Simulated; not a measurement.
# Ta2O5: from the listed structure to its properties

This session takes Ta2O5 and sets out to find the equilibrium cell, see whether it has a gap, which orbitals make up the states near it and how charge is shared and locate the band edges and the effective masses.

Method: DFT PBEsol, scalar-relativistic, plane waves, PAW.

## 1. The starting structure

Symmetry: I4/mmm, No. 139, tetragonal system. Conventional cell: a = 5.303 Å, b = 5.303 Å, c = 9.587 Å, α = 90.00°, β = 90.00°, γ = 90.00°. Ta (site symmetry 4mm) is surrounded by 5 O at 1.90 to 1.94 Å. O (site symmetry 4/mmm) has 2 Ta at 1.90 Å in its first shell of neighbours. Around O (site symmetry 2/m) lie 2 Ta at 1.94 Å.

As a file:

```cif
data_structure
_symmetry_space_group_name_H-M 'I4/mmm'
_symmetry_Int_Tables_number 139
_cell_length_a 5.3035
_cell_length_b 5.3035
_cell_length_c 9.5870
_cell_angle_alpha 90.000
_cell_angle_beta 90.000
_cell_angle_gamma 90.000
_cell_volume 269.65
loop_
_atom_site_label
_atom_site_type_symbol
_atom_site_symmetry_multiplicity
_atom_site_Wyckoff_symbol
_atom_site_fract_x
_atom_site_fract_y
_atom_site_fract_z
_atom_site_occupancy
Ta1 Ta 4 e 0.00000 0.00000 0.19809 1
O1 O 2 a 0.00000 0.00000 0.00000 1
O2 O 8 f 0.75000 0.25000 0.25000 1
```

Source of the structure: the Materials Project (structure only).

## 2. A first look at the start

Contents of input.yaml:

```yaml
crystal:
  lattice:
    - [-2.651726, 2.651726, 4.793525]
    - [2.651726, -2.651726, 4.793525]
    - [2.651726, 2.651726, -4.793525]
  atoms:
    - { symbol: Ta, position: [0.198089, 0.198089, 0.0] }
    - { symbol: Ta, position: [0.801911, 0.801911, 0.0] }
    - { symbol: O, position: [0.0, 0.0, 0.0] }
    - { symbol: O, position: [0.5, 0.0, 0.0] }
    - { symbol: O, position: [0.0, 0.5, 0.0] }
    - { symbol: O, position: [0.0, 0.0, 0.5] }
    - { symbol: O, position: [0.5, 0.5, 0.5] }
basis:
  ecutwfc: 420
kpoints:
  mp_grid: { grid: [6, 6, 6] }
hamiltonian:
  xc: pbesol
scf:
  occupations: { method: gaussian, width: 0.1 }
output:
  forces: true
  stress: true
  eigenvalues: true
```

On the command line:

```console
dft run input.yaml --threads 2 --pin off --max-ram 5120MiB --backend cpu --events-out ev --progress --plain --runs-dir out
```

Output (excerpt; [...] marks lines left out):

```text
Warning: RAYON_NUM_THREADS=2 ignored (pool sized by the plan → 2); use --threads N
[...]
Pseudopotentials: kind: paw
Pseudopotential: Ta, paw, valence charge 13, recommended cutoff 420 eV (normal), Ta.paw
Pseudopotential: O, paw, valence charge 6, recommended cutoff 420 eV (normal), O.paw
Functional definition: PBEsol
[...]
Crystal: 7 atoms, lattice volume = 134.826 Å³
Basis set: ecut = 420 eV, 2625 PW (Γ), exchange–correlation on 90×90×90 points (8 copies of the dense FFT grid, shifted against one another)
Bands: 35, of which v1, the nominal top of the filled ones, is band 28 counted from 1 (27 counted from 0)
Symmetry: 16 space group operations
Space group: I4/mmm (ITA 139), of the structure as read, at distance tolerance 5.1e-5 Å
[...]
SCF converged after 9 iterations
Free energy (F): -22423.484815 eV
[...]
E sigma→0 (E₀):  -22423.484815 eV
Fermi energy:    4.847856 eV
[...]
--- Forces (eV/Å), atoms counted from 1 ---
  atom   1  Ta    -0.00000000     0.00000000    -0.11730705
  atom   2  Ta     0.00000000    -0.00000000     0.11730705
  atom   3  O      0.00000000    -0.00000000     0.00000000
  atom   4  O      0.00000000     0.00000000    -0.00000000
  atom   5  O      0.00000000    -0.00000000     0.00000000
  atom   6  O      0.00000000     0.00000000    -0.00000000
  atom   7  O      0.00000000     0.00000000     0.00000000
[...]
--- Stress (GPa, compression-positive) ---
       -4.747741       0.000000       0.000000
        0.000000      -4.747741       0.000000
        0.000000      -0.000000      -2.904677
  P = ⅓ Tr σ = -4.1334 GPa (-41.334 kbar)
--- Band table (eV; the first three rows and the last of 30) ---
[...]
```

It took 4 s on 2 threads of Arm Neoverse V1, shared host; peak memory 0.46 GiB.

Read-out: pressure -4.1 GPa, largest force 0.12 eV/Å, gap on this mesh 1.63 eV. By this gap the next run takes a mesh of 8×8×8 and a smearing of 0.02 eV.

## 3. Relaxing cell and atoms

Edit input.yaml of step 2 so:

```diff
@@ -16,3 +16,3 @@
 kpoints:
-  mp_grid: { grid: [6, 6, 6] }
+  mp_grid: { grid: [8, 8, 8] }
 hamiltonian:
@@ -20,3 +20,3 @@
 scf:
-  occupations: { method: gaussian, width: 0.1 }
+  occupations: { method: gaussian, width: 0.02 }
 output:
@@ -25 +25,10 @@
   eigenvalues: true
+  write_density: true
+  write_potential: true
+  elf: true
+  volumetric_format: npy
+relax:
+  adjacent_minimum: "off"
+  f_tol: 0.005
+  max_steps: 80
+  cell: { stress_tol: 0.05 }
```

On the command line:

```console
dft run input.yaml --threads 2 --pin off --max-ram 5120MiB --backend cpu --events-out ev --progress --plain --runs-dir out
```

Output:

```text
Warning: RAYON_NUM_THREADS=2 ignored (pool sized by the plan → 2); use --threads N
Engine: dft, aarch64-unknown-linux-gnu
[... 4 set-up lines as earlier in the session ...]
  exchange = pbesol_x
  correlation = pbesol_c
Crystal: 7 atoms, lattice volume = 134.826 Å³
Basis set: ecut = 420 eV, 2625 PW (Γ), exchange–correlation on 90×90×90 points (8 copies of the dense FFT grid, shifted against one another)
Bands: 35, of which v1, the nominal top of the filled ones, is band 28 counted from 1 (27 counted from 0)
[... 2 set-up lines as earlier in the session ...]
k-points: 59 of 512
Non-local potential: Ta, projectors of the file, l = 0: 3, l = 1: 2, l = 2: 2, l = 3: 1
Non-local potential: O, projectors of the file, l = 0: 2, l = 1: 2, l = 2: 1
PAW form: soft (Blöchl's): semilocal exchange-correlation on the pseudo side does not see the compensation charge
PAW frozen core: Ta, regenerated for the run's functional, and the local potential with it (the file was generated under x = pbe(κ = 0.804, μ = 0.2195149727645171), c = pbe(β = 0.06672455060314922))
PAW frozen core: O, regenerated for the run's functional, and the local potential with it (the file was generated under x = pbe(κ = 0.804, μ = 0.2195149727645171), c = pbe(β = 0.06672455060314922))
PAW one-centre angular grid: Ta, 590 points (default); XC on 64 Gauss nodes
PAW one-centre angular grid: O, 110 points (default); XC on 64 Gauss nodes
Initial density: superposition of atomic densities (neutral atoms: chi_scale 0, normalization atom), corrected by the library's trained network
Initial wavefunctions: pseudopotential atomic-orbital guess
Functional: x = pbesol(κ = 0.804, μ = 0.12345679012345678), c = pbesol(β = 0.046)
SCF iter   1: F=—  HF=-22423.531416 eV  |F-HF|=—  |Δ(HF+E_count)|=         —  Δρ=1.49e-2  dr2=2.50e-1  ethr=1.77e-3  ⟨swp⟩=6.0  Hψ=8630  notcnv=0
preconditioner: auto → Resta (q_TF=auto, 2.357 Å⁻¹)  ε∞=4.4  [insulator: Δε(μ)=1.352 eV  Ē_g=10.931 eV  σ=0.020 eV  W_gap=1.00  n_scr=30 (ndim 8)  ℏωp=20.2 eV  f_vac=0.315  D(μ)=0.00/eV (n_scr^D=0)  ε∞_Penn≈4.4]
SCF iter   2: F=—  HF=-22423.487237 eV  |F-HF|=—  |Δ(HF+E_count)|=   4.42e-2  Δρ=5.37e-3  dr2=2.88e-2  ethr=4.47e-4  ⟨swp⟩=2.0  Hψ=3793  notcnv=0  defer=141
SCF iter   3: F=—  HF=-22423.481988 eV  |F-HF|=—  |Δ(HF+E_count)|=   5.25e-3  Δρ=1.61e-3  dr2=1.75e-3  ethr=5.15e-5  ⟨swp⟩=2.0  Hψ=3094  notcnv=0  defer=141
SCF iter   4: F=—  HF=-22423.484558 eV  |F-HF|=—  |Δ(HF+E_count)|=   2.57e-3  Δρ=3.09e-4  dr2=2.13e-4  ethr=3.12e-6  ⟨swp⟩=2.9  Hψ=3739  notcnv=0  defer=141
SCF iter   5: F=—  HF=-22423.484891 eV  |F-HF|=—  |Δ(HF+E_count)|=   3.33e-4  Δρ=3.43e-4  dr2=1.51e-4  ethr=3.81e-7  ⟨swp⟩=2.0  Hψ=3311  notcnv=0  defer=141
SCF iter   6: F=—  HF=-22423.484943 eV  |F-HF|=—  |Δ(HF+E_count)|=   5.12e-5  Δρ=1.09e-4  dr2=2.14e-5  ethr=2.70e-7  ⟨swp⟩=2.0  Hψ=3275  notcnv=0  defer=141
SCF iter   7: F=—  HF=-22423.485119 eV  |F-HF|=—  |Δ(HF+E_count)|=   1.76e-4  Δρ=2.96e-5  dr2=1.84e-6  ethr=3.83e-8  ⟨swp⟩=2.0  Hψ=2708  notcnv=0  defer=141
SCF iter   8: F=—  HF=-22423.485120 eV  |F-HF|=—  |Δ(HF+E_count)|=   1.71e-6  Δρ=8.48e-6  dr2=1.14e-7  ethr=3.28e-9  ⟨swp⟩=2.3  Hψ=3174  notcnv=0  defer=141
SCF iter   9: F=-22423.485120 eV  HF=-22423.485120 eV  |F-HF|=1.99e-9  |Δ(HF+E_count)|=   6.31e-8  Δρ=1.56e-6  dr2=4.81e-9  ethr=1.79e-10  ⟨swp⟩=13.8  Hψ=13788  notcnv=0
SCF 1 converged in 9 iterations: F = -22423.485120 eV  dr2 = 4.81e-9
relax step   1: F+E_penalty+E_count = -22423.48512035 eV  Δ(F+E_penalty+E_count) = +0.000e0 eV  max|allowed force component| = 1.173e-1 eV/Å  Δτ_max = 0.0000 Å  P = -4.133 GPa  Ω = 134.826 Å³  (9 SCF iters, dr2 threshold 1.00e-7 eV, accepted)
Crystal: 7 atoms, lattice volume = 131.232 Å³
Basis set: ecut = 420 eV, 2535 PW (Γ), exchange–correlation on 90×90×90 points (8 copies of the dense FFT grid, shifted against one another)
Initial density: handed on by an earlier stage of this run
Initial wavefunctions: those handed on with the density
iter 1 solved again at ethr=3.88e-5 eV; its pass at ethr=3.10e-3 eV (dr2=2.18e-2 eV) is discarded
SCF iter   1: F=—  HF=-22423.551227 eV  |F-HF|=—  |Δ(HF+E_count)|=         —  Δρ=4.37e-3  dr2=2.30e-2  ethr=3.88e-5  ⟨swp⟩=1.8  Hψ=10794  notcnv=0
preconditioner: auto → Resta (q_TF=auto, 2.367 Å⁻¹)  ε∞=4.3  [insulator: Δε(μ)=1.668 eV  Ē_g=11.316 eV  σ=0.020 eV  W_gap=1.00  n_scr=30 (ndim 8)  ℏωp=20.5 eV  f_vac=0.305  D(μ)=0.00/eV (n_scr^D=0)  ε∞_Penn≈4.3]
SCF iter   2: F=—  HF=-22423.544922 eV  |F-HF|=—  |Δ(HF+E_count)|=   6.30e-3  Δρ=1.64e-3  dr2=5.26e-3  ethr=3.88e-5  ⟨swp⟩=2.2  Hψ=3480  notcnv=0
SCF iter   3: F=—  HF=-22423.543691 eV  |F-HF|=—  |Δ(HF+E_count)|=   1.23e-3  Δρ=8.34e-4  dr2=1.59e-3  ethr=9.39e-6  ⟨swp⟩=2.1  Hψ=3365  notcnv=0
SCF iter   4: F=—  HF=-22423.543364 eV  |F-HF|=—  |Δ(HF+E_count)|=   3.28e-4  Δρ=2.42e-4  dr2=1.54e-4  ethr=2.84e-6  ⟨swp⟩=2.8  Hψ=3597  notcnv=0  defer=1
SCF iter   5: F=—  HF=-22423.543637 eV  |F-HF|=—  |Δ(HF+E_count)|=   2.73e-4  Δρ=9.94e-5  dr2=1.55e-5  ethr=2.75e-7  ⟨swp⟩=2.1  Hψ=3014  notcnv=0  defer=1
SCF iter   6: F=—  HF=-22423.543656 eV  |F-HF|=—  |Δ(HF+E_count)|=   1.95e-5  Δρ=1.15e-4  dr2=1.50e-5  ethr=2.77e-8  ⟨swp⟩=2.0  Hψ=3213  notcnv=0  defer=1
SCF iter   7: F=-22423.543659 eV  HF=-22423.543658 eV  |F-HF|=9.98e-7  |Δ(HF+E_count)|=   1.19e-6  Δρ=1.31e-5  dr2=2.79e-7  ethr=1.25e-9  ⟨swp⟩=9.6  Hψ=16084  notcnv=0
SCF 2 converged in 7 iterations: F = -22423.543659 eV  dr2 = 2.79e-7
relax step   2: F+E_penalty+E_count = -22423.54365855 eV  Δ(F+E_penalty+E_count) = -5.854e-2 eV  max|allowed force component| = 5.251e-2 eV/Å  Δτ_max = 0.0088 Å  P = +0.464 GPa  Ω = 131.232 Å³  energy of the carried Pulay correction = +1.095e-2 eV  (7 SCF iters, dr2 threshold 7.00e-7 eV, accepted)
Crystal: 7 atoms, lattice volume = 131.662 Å³
Basis set: ecut = 420 eV, 2553 PW (Γ), exchange–correlation on 90×90×90 points (8 copies of the dense FFT grid, shifted against one another)
iter 1 solved again at ethr=1.23e-6 eV; its pass at ethr=3.10e-3 eV (dr2=6.87e-4 eV) is discarded
SCF iter   1: F=—  HF=-22423.543203 eV  |F-HF|=—  |Δ(HF+E_count)|=         —  Δρ=7.61e-4  dr2=5.36e-4  ethr=1.23e-6  ⟨swp⟩=2.1  Hψ=10352  notcnv=0
preconditioner: auto → Resta (q_TF=auto, 2.366 Å⁻¹)  ε∞=4.3  [insulator: Δε(μ)=1.637 eV  Ē_g=11.290 eV  σ=0.020 eV  W_gap=1.00  n_scr=30 (ndim 8)  ℏωp=20.5 eV  f_vac=0.311  D(μ)=0.00/eV (n_scr^D=0)  ε∞_Penn≈4.3]
SCF iter   2: F=—  HF=-22423.543274 eV  |F-HF|=—  |Δ(HF+E_count)|=   7.15e-5  Δρ=3.46e-4  dr2=1.22e-4  ethr=9.57e-7  ⟨swp⟩=2.0  Hψ=2917  notcnv=0
SCF iter   3: F=—  HF=-22423.543264 eV  |F-HF|=—  |Δ(HF+E_count)|=   9.75e-6  Δρ=1.60e-4  dr2=4.18e-5  ethr=2.19e-7  ⟨swp⟩=2.3  Hψ=3133  notcnv=0
SCF iter   4: F=—  HF=-22423.543265 eV  |F-HF|=—  |Δ(HF+E_count)|=   7.01e-7  Δρ=4.26e-5  dr2=6.39e-6  ethr=7.47e-8  ⟨swp⟩=2.0  Hψ=2922  notcnv=0
SCF iter   5: F=-22423.543269 eV  HF=-22423.543269 eV  |F-HF|=7.24e-7  |Δ(HF+E_count)|=   3.38e-6  Δρ=1.17e-5  dr2=3.23e-7  ethr=1.14e-9  ⟨swp⟩=9.1  Hψ=15515  notcnv=0
SCF 3 converged in 5 iterations: F = -22423.543269 eV  dr2 = 3.23e-7
relax step   3: F+E_penalty+E_count = -22423.54326929 eV  Δ(F+E_penalty+E_count) = +3.893e-4 eV  max|allowed force component| = 2.284e-2 eV/Å  Δτ_max = 0.0041 Å  P = -0.007 GPa  Ω = 131.662 Å³  energy of the carried Pulay correction = +9.621e-3 eV  (5 SCF iters, dr2 threshold 6.38e-7 eV, accepted)
[... 9 lines left out ...]
relax step   4: F+E_penalty+E_count = -22423.54323304 eV  Δ(F+E_penalty+E_count) = +3.625e-5 eV  max|allowed force component| = 5.730e-3 eV/Å  Δτ_max = 0.0006 Å  P = -0.010 GPa  Ω = 131.688 Å³  energy of the carried Pulay correction = +9.541e-3 eV  (5 SCF iters, dr2 threshold 3.67e-8 eV, accepted)
[... 8 lines left out ...]
relax step   5: F+E_penalty+E_count = -22423.54323752 eV  Δ(F+E_penalty+E_count) = -4.477e-6 eV  max|allowed force component| = 2.218e-4 eV/Å  Δτ_max = 0.0002 Å  P = -0.000 GPa  Ω = 131.688 Å³  energy of the carried Pulay correction = +9.543e-3 eV  (5 SCF iters, dr2 threshold 2.05e-9 eV, accepted)
[... 10 lines left out ...]
relax step   6: F+E_penalty+E_count = -22423.53479350 eV  Δ(F+E_penalty+E_count) = +8.444e-3 eV  max|allowed force component| = 3.948e-4 eV/Å  Δτ_max = 0.0000 Å  P = -0.118 GPa  Ω = 131.688 Å³  stress off target by 1.35e-1 GPa  SCF on the basis re-selected at this cell (its energy is not comparable with the rows above)  (7 SCF iters)
[... 10 lines left out ...]
relax step   7: F+E_penalty+E_count = -22423.53510398 eV  Δ(F+E_penalty+E_count) = -3.105e-4 eV  max|allowed force component| = 3.455e-3 eV/Å  Δτ_max = 0.0003 Å  P = +0.003 GPa  Ω = 131.598 Å³  energy of the carried Pulay correction = +2.759e-4 eV  (5 SCF iters, dr2 threshold 4.55e-8 eV, accepted)
iter 1 solved again at ethr=3.28e-8 eV; its pass at ethr=3.10e-3 eV (dr2=1.84e-5 eV) is discarded
SCF iter   1: F=—  HF=-22423.534619 eV  |F-HF|=—  |Δ(HF+E_count)|=         —  Δρ=6.31e-6  dr2=1.91e-8  ethr=3.28e-8  ⟨swp⟩=3.3  Hψ=14814  notcnv=0
preconditioner: auto → Resta (q_TF=auto, 2.366 Å⁻¹)  ε∞=4.3  [insulator: Δε(μ)=1.638 eV  Ē_g=11.296 eV  σ=0.020 eV  W_gap=1.00  n_scr=30 (ndim 8)  ℏωp=20.5 eV  f_vac=0.311  D(μ)=0.00/eV (n_scr^D=0)  ε∞_Penn≈4.3]
SCF iter   2: F=—  HF=-22423.534797 eV  |F-HF|=—  |Δ(HF+E_count)|=   1.77e-4  Δρ=3.02e-6  dr2=5.88e-9  ethr=3.41e-11  ⟨swp⟩=2.7  Hψ=3881  notcnv=0
SCF iter   3: F=—  HF=-22423.534797 eV  |F-HF|=—  |Δ(HF+E_count)|=   5.57e-9  Δρ=1.55e-6  dr2=2.13e-9  ethr=1.05e-11  ⟨swp⟩=2.0  Hψ=2974  notcnv=0
SCF iter   4: F=—  HF=-22423.534797 eV  |F-HF|=—  |Δ(HF+E_count)|=   4.62e-9  Δρ=3.31e-7  dr2=2.81e-10  ethr=3.81e-12  ⟨swp⟩=2.0  Hψ=2821  notcnv=0
SCF iter   5: F=-22423.534797 eV  HF=-22423.534797 eV  |F-HF|=7.28e-12  |Δ(HF+E_count)|=  5.64e-10  Δρ=2.13e-7  dr2=6.38e-11  ethr=1.00e-12  ⟨swp⟩=6.9  Hψ=9688  notcnv=0
SCF 8 converged in 5 iterations: F = -22423.534797 eV  dr2 = 6.38e-11
relax step   8: F+E_penalty+E_count = -22423.53479662 eV  Δ(F+E_penalty+E_count) = +3.074e-4 eV  max|allowed force component| = 3.382e-3 eV/Å  Δτ_max = 0.0000 Å  P = +0.001 GPa  Ω = 131.598 Å³  stress off target by 5.75e-3 GPa  SCF on the basis re-selected at this cell (its energy is not comparable with the rows above)  (5 SCF iters)
basis re-selected at this cell: Δ(F+E_penalty+E_count) = +3.074e-4 eV, ΔP = -0.002 GPa vs the last step (what re-selecting the basis moved, of the pressure what is left beyond the Pulay correction that the steps carried, after the strain that the cell walked since its last selection, with what the two solves' SCF thresholds leave and, on support functions, any second-order correction that the steps lacked; it is no measure of the basis error at this ecutwfc). This SCF's stress stands 5.75e-3 GPa from its target on what of the cell is left free (relax.cell.stress_tol is 5.00e-2 GPa) and its largest allowed force component is 3.38e-3 eV/Å (relax.f_tol is 5.00e-3 eV/Å): within both
SCF converged after 5 iterations
Free energy (F): -22423.534797 eV
Harris-Foulkes:  -22423.534797 eV  (|F-HF|=7.28e-12)
Internal energy: -22423.534797 eV  (E = F + TS)
E sigma→0 (E₀):  -22423.534797 eV
Fermi energy:    5.132503 eV
--- Per-component energies (eV) ---
  E_band       = -735.289971
  E_kinetic    = 1596.756906
  E_local      = -5733.740616  (includes V_loc(G=0)·N_el)
  E_nonlocal   = 277.677712
  E_hartree    = 2200.990538
  E_xc         = -792.321232
  E_vxc        = -866.877104  (∫ρ·V_xc dr)
  E_paw        = -17308.707839  (= ΣΔE_a)
  E_vpaw       = -411.100123  (= ΣTr[D̂ρ^β])
  E_aug_tail   = 0.012522  (compensation charges beyond the density's cutoff)
  E_ewald      = -2664.806521
  E_core_change = 0.603732  (= ΣΔE_core)
  E_smearing   = -0.000000  (= −TS)
  E_closure    = 0.000000  (closes the sum)
  Σ components = -22423.534797   (vs F -22423.534797, Δ=0.00e0)
--- Forces (eV/Å), atoms counted from 1 ---
  atom   1  Ta     0.00000000     0.00000000     0.00338162
  atom   2  Ta     0.00000000     0.00000000    -0.00338162
  atom   3  O     -0.00000000     0.00000000     0.00000000
  atom   4  O      0.00000000    -0.00000000     0.00000000
  atom   5  O      0.00000000    -0.00000000     0.00000000
  atom   6  O      0.00000000     0.00000000     0.00000000
  atom   7  O      0.00000000     0.00000000     0.00000000
  max |Σ_I F_I| component: 1.04e-17 eV/Å
--- Stress (GPa, compression-positive) ---
       -0.002082      -0.000000       0.000000
       -0.000000      -0.002082      -0.000000
        0.000000       0.000000       0.005753
  P = ⅓ Tr σ = 0.0005 GPa (0.005 kbar)
--- Band table (eV; the first three rows and the last of 59) ---
  k-point 0: bands = ["-63.9436", "-63.9418", "-30.8255", "-30.7176", "-30.5996", "-30.5996", "-30.4857", "-30.4857", "-14.2906", "-13.6304", "-13.1486", "-12.1863", "-12.1863", "-2.0844", "-1.9517", "-1.8876", "-1.1540", "-0.9924", "-0.9924", "1.0531", "1.1068", "1.1068", "2.3071", "2.3071", "2.8336", "3.1367", "3.1367", "4.3132", "5.9514", "6.2794", "6.2794", "6.9486", "8.5699", "10.4747", "10.5398"]
  k-point 1: bands = ["-63.9435", "-63.9419", "-30.8253", "-30.7193", "-30.6007", "-30.5806", "-30.5038", "-30.4849", "-14.2582", "-13.5690", "-13.0778", "-12.4003", "-12.1937", "-2.0126", "-1.9427", "-1.5079", "-0.9936", "-0.9665", "-0.9205", "0.8232", "1.0084", "1.1022", "1.9989", "2.2982", "2.5949", "2.7533", "2.9417", "4.1398", "6.2937", "6.4960", "6.7800", "7.1173", "8.8050", "10.1939", "10.5115"]
  k-point 2: bands = ["-63.9432", "-63.9421", "-30.8245", "-30.7214", "-30.6031", "-30.5476", "-30.5366", "-30.4829", "-14.2066", "-13.4629", "-12.8703", "-12.8117", "-12.2113", "-2.0037", "-1.9245", "-0.9929", "-0.8953", "-0.4755", "-0.4269", "0.0109", "0.9601", "1.0858", "1.6697", "2.0933", "2.2344", "2.2927", "2.6113", "3.6064", "6.3160", "7.4902", "7.5753", "7.8631", "9.0676", "9.6363", "9.9764"]
  k-point 58: bands = ["-63.9431", "-63.9423", "-30.8174", "-30.7263", "-30.6038", "-30.6038", "-30.4816", "-30.4816", "-14.1092", "-13.8177", "-13.1465", "-12.1893", "-12.1893", "-2.0957", "-1.9162", "-1.8516", "-1.1808", "-0.1402", "-0.1402", "0.0509", "0.0509", "0.5859", "2.0362", "2.0362", "2.7906", "3.0794", "3.0794", "4.3124", "6.0702", "8.1467", "8.1467", "9.1706", "9.4300", "9.4519", "9.4519"]
--- Relaxed structure (6 steps of the walk, 6 accepted, 2 SCFs on fresh bases) ---
  F+E_penalty+E_count = -22423.53479662 eV   max|allowed force component| = 3.382e-3 eV/Å   (the final SCF, on the basis selected at the relaxed cell)
  cell:  # Å, volume = 131.5984 Å³
    - [-2.620366822029829, 2.620366822029829, 4.7914432512179905]
    - [2.620366822029829, -2.620366822029829, 4.7914432512179905]
    - [2.620366822029829, 2.620366822029829, -4.7914432512179905]
  atoms:
    - { symbol: Ta, position: [0.19663818148854173, 0.19663818148854173, 4.258898176897631e-34] }
    - { symbol: Ta, position: [0.8033618185114582, 0.8033618185114582, 4.113815690512056e-34] }
    - { symbol: O, position: [-4.038938584885213e-22, -4.0389385848560986e-22, 2.3212915468290744e-33] }
    - { symbol: O, position: [0.5, -2.7755575615628914e-17, 0.0] }
    - { symbol: O, position: [-2.7755575615628914e-17, 0.5, 0.0] }
    - { symbol: O, position: [2.7755575615628914e-17, 2.7755575615628914e-17, 0.5] }
    - { symbol: O, position: [0.5, 0.5, 0.5] }
```

It took 63 s on 2 threads of Arm Neoverse V1, shared host; peak memory 0.56 GiB.

Relaxation path:

| step | E - E(step 1) (eV/cell) | largest force component (eV/Å) | pressure (GPa) | volume (Å³) |
| --- | --- | --- | --- | --- |
| 1 | 0.0000 | 0.1173 | -4.13 | 134.83 |
| 2 | -0.0585 | 0.0525 | 0.46 | 131.23 |
| 3 | -0.0581 | 0.0228 | -0.01 | 131.66 |
| 4 | -0.0581 | 0.0057 | -0.01 | 131.69 |
| 5 | -0.0581 | 0.0002 | 0.00 | 131.69 |
| 6 | -0.0497 | 0.0004 | -0.12 | 131.69 |
| 7 | -0.0500 | 0.0035 | 0.00 | 131.60 |
| 8 | -0.0497 | 0.0034 | 0.00 | 131.60 |

Step 1 is the start. Steps 6, 8 each repeat the geometry before them on a plane-wave basis chosen anew, so the energy can jump there without any move.

Lengths and angles in the start's conventional setting:

|  | before | after | change |
| --- | --- | --- | --- |
| a (Å) | 5.303 | 5.241 | -1.2 % |
| b (Å) | 5.303 | 5.241 | -1.2 % |
| c (Å) | 9.587 | 9.583 | 0.0 % |
| volume (Å³/atom) | 19.26 | 18.80 | -2.4 % |
| shortest distance (Å) | 1.899 | 1.884 | -0.8 % |
| space group (0.01 Å) | I4/mmm | I4/mmm | same |

Forces and stress were held to the start's 16 operations: a distortion of lower symmetry was not tested.

The maps below are laid out on this run's own conventional cell (a, b, c = 5.241, 5.241, 9.583 Å).

Density in a lattice plane of the grid's cell (edges 5.24 and 9.58 Å, at 0.000 of the third edge), which holds Ta and O.

Ten even steps from ' ' (0.00 e/Å³) to '@' (7.66 e/Å³):
```
==::                      ::
....                      ..
++==..                  ..==
==++::                  ::++
++--..                  ..--
                            
                            
                            
                            
                            
                            
                            
                            
                            
++--..                  ..--
==++::                  ::++
++==..                  ..==
....                      ..
==::                      ::
@@**..                  ..**
```
Columns run along the first of these edges and rows up along the second, over one cell in 14 and 20 even steps from the bottom left corner. Atoms in the plane (fractional): Ta at (0.00, 0.20), Ta at (0.00, 0.80), O at (0.00, 0.00).

ELF in the same plane.

Ten even steps from '0' (0.00) to '9' (0.80):
```
99841000001489
32100000000012
68610000000158
06711000001176
99311000001139
42010000000112
00000000000000
00000000000000
00000000000000
00000000000000
00000000000000
00000000000000
00000000000000
42110000000102
99311000001139
06711000001176
68510000000168
32100000000012
99841000001489
28972000002798
```
Columns run along the first of these edges and rows up along the second, over one cell in 14 and 20 even steps from the bottom left corner. Atoms in the plane (fractional): Ta at (0.00, 0.20), Ta at (0.00, 0.80), O at (0.00, 0.00).

Both are smooth fields of the valence electrons: close to the nuclei they are not physical.

Outside the cores ELF peaks at 0.83 beside O, off the lines to its neighbours, 0.7 Å from O; 0.83 in the shell around O, 0.6 Å from O.

(Part 1 of 2 ends here.)
